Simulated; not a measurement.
**FeCu under changes of volume**

One of the cells (11.832 Å³/atom); the others are scaled copies at fixed shape and fractional positions:

```xyz
2
Lattice="1.4383 -1.9879 0.0000 1.4383 1.9879 0.0000 0.0000 0.0000 4.1381" Properties=species:S:1:pos:R:3 pbc="T T T"
Cu    1.4383    0.0000    2.0691
Fe    0.0000    0.0000    0.0000
```

The cell comes from a database or a generator and needn't be the stable form of this composition.

- Program: an electronic-structure code
- Functional: PBE
- Potentials or basis: built-in PAW
- Cutoff: 420 eV (not typed: the program's choice for these potentials)
- k mesh: 11 × 11 × 7
- Occupations: fermi-dirac, width 0.05 eV
- Spin: collinear spin, ferromagnetic start
- Starting moments: [0.6, 3.0] μB

```csv
volume (Å³/atom),energy over the lowest point (meV/atom),pressure (GPa),moment (μB per cell)
11.122,27.54,12.0,2.43
11.358,?,?,?
11.595,3.90,4.2,2.52
11.832,0.00,1.0,2.56
12.068,0.62,-1.9,2.60
12.305,5.27,-4.5,2.64
12.542,13.57,-6.8,2.67
```

**Question.** What does the run at 11.358 Å³/atom give?

**Answer.** Energy over the lowest point 12.88 meV/atom; pressure 7.9 GPa; moment 2.48 μB per cell.

Worked out: A Birch-Murnaghan fit of order 3 (a polynomial in V^(-2/3)) to the other rows has its minimum at 11.92 Å³/atom with B0 = V·E''(V) = 148 GPa and B' = 4.7 at fixed shape and positions, which overstates the stiffness. It gives 12.91 meV/atom at 11.358 Å³/atom, against the run's 12.88, and -dE/dV = 7.9 GPa, against 7.9. A straight line through the other rows of the moment, of slope 0.17 μB per Å³/atom, gives 2.48 μB, against the run's 2.48.

Energies are extrapolated to zero smearing.

Cost: 7 timed runs behind this (PBE single point; inputs of 2 atoms) needed 7.4 to 7.9 s of wall time each (median 7.6 s), on 2 threads of Arm Neoverse V1. Launch command: `dft run input.yaml --threads 2 --pin off --max-ram 5120MiB --backend cpu --events-out ev --progress --plain --runs-dir out`. The hosts were shared, so the times are rough. The program was a development build.
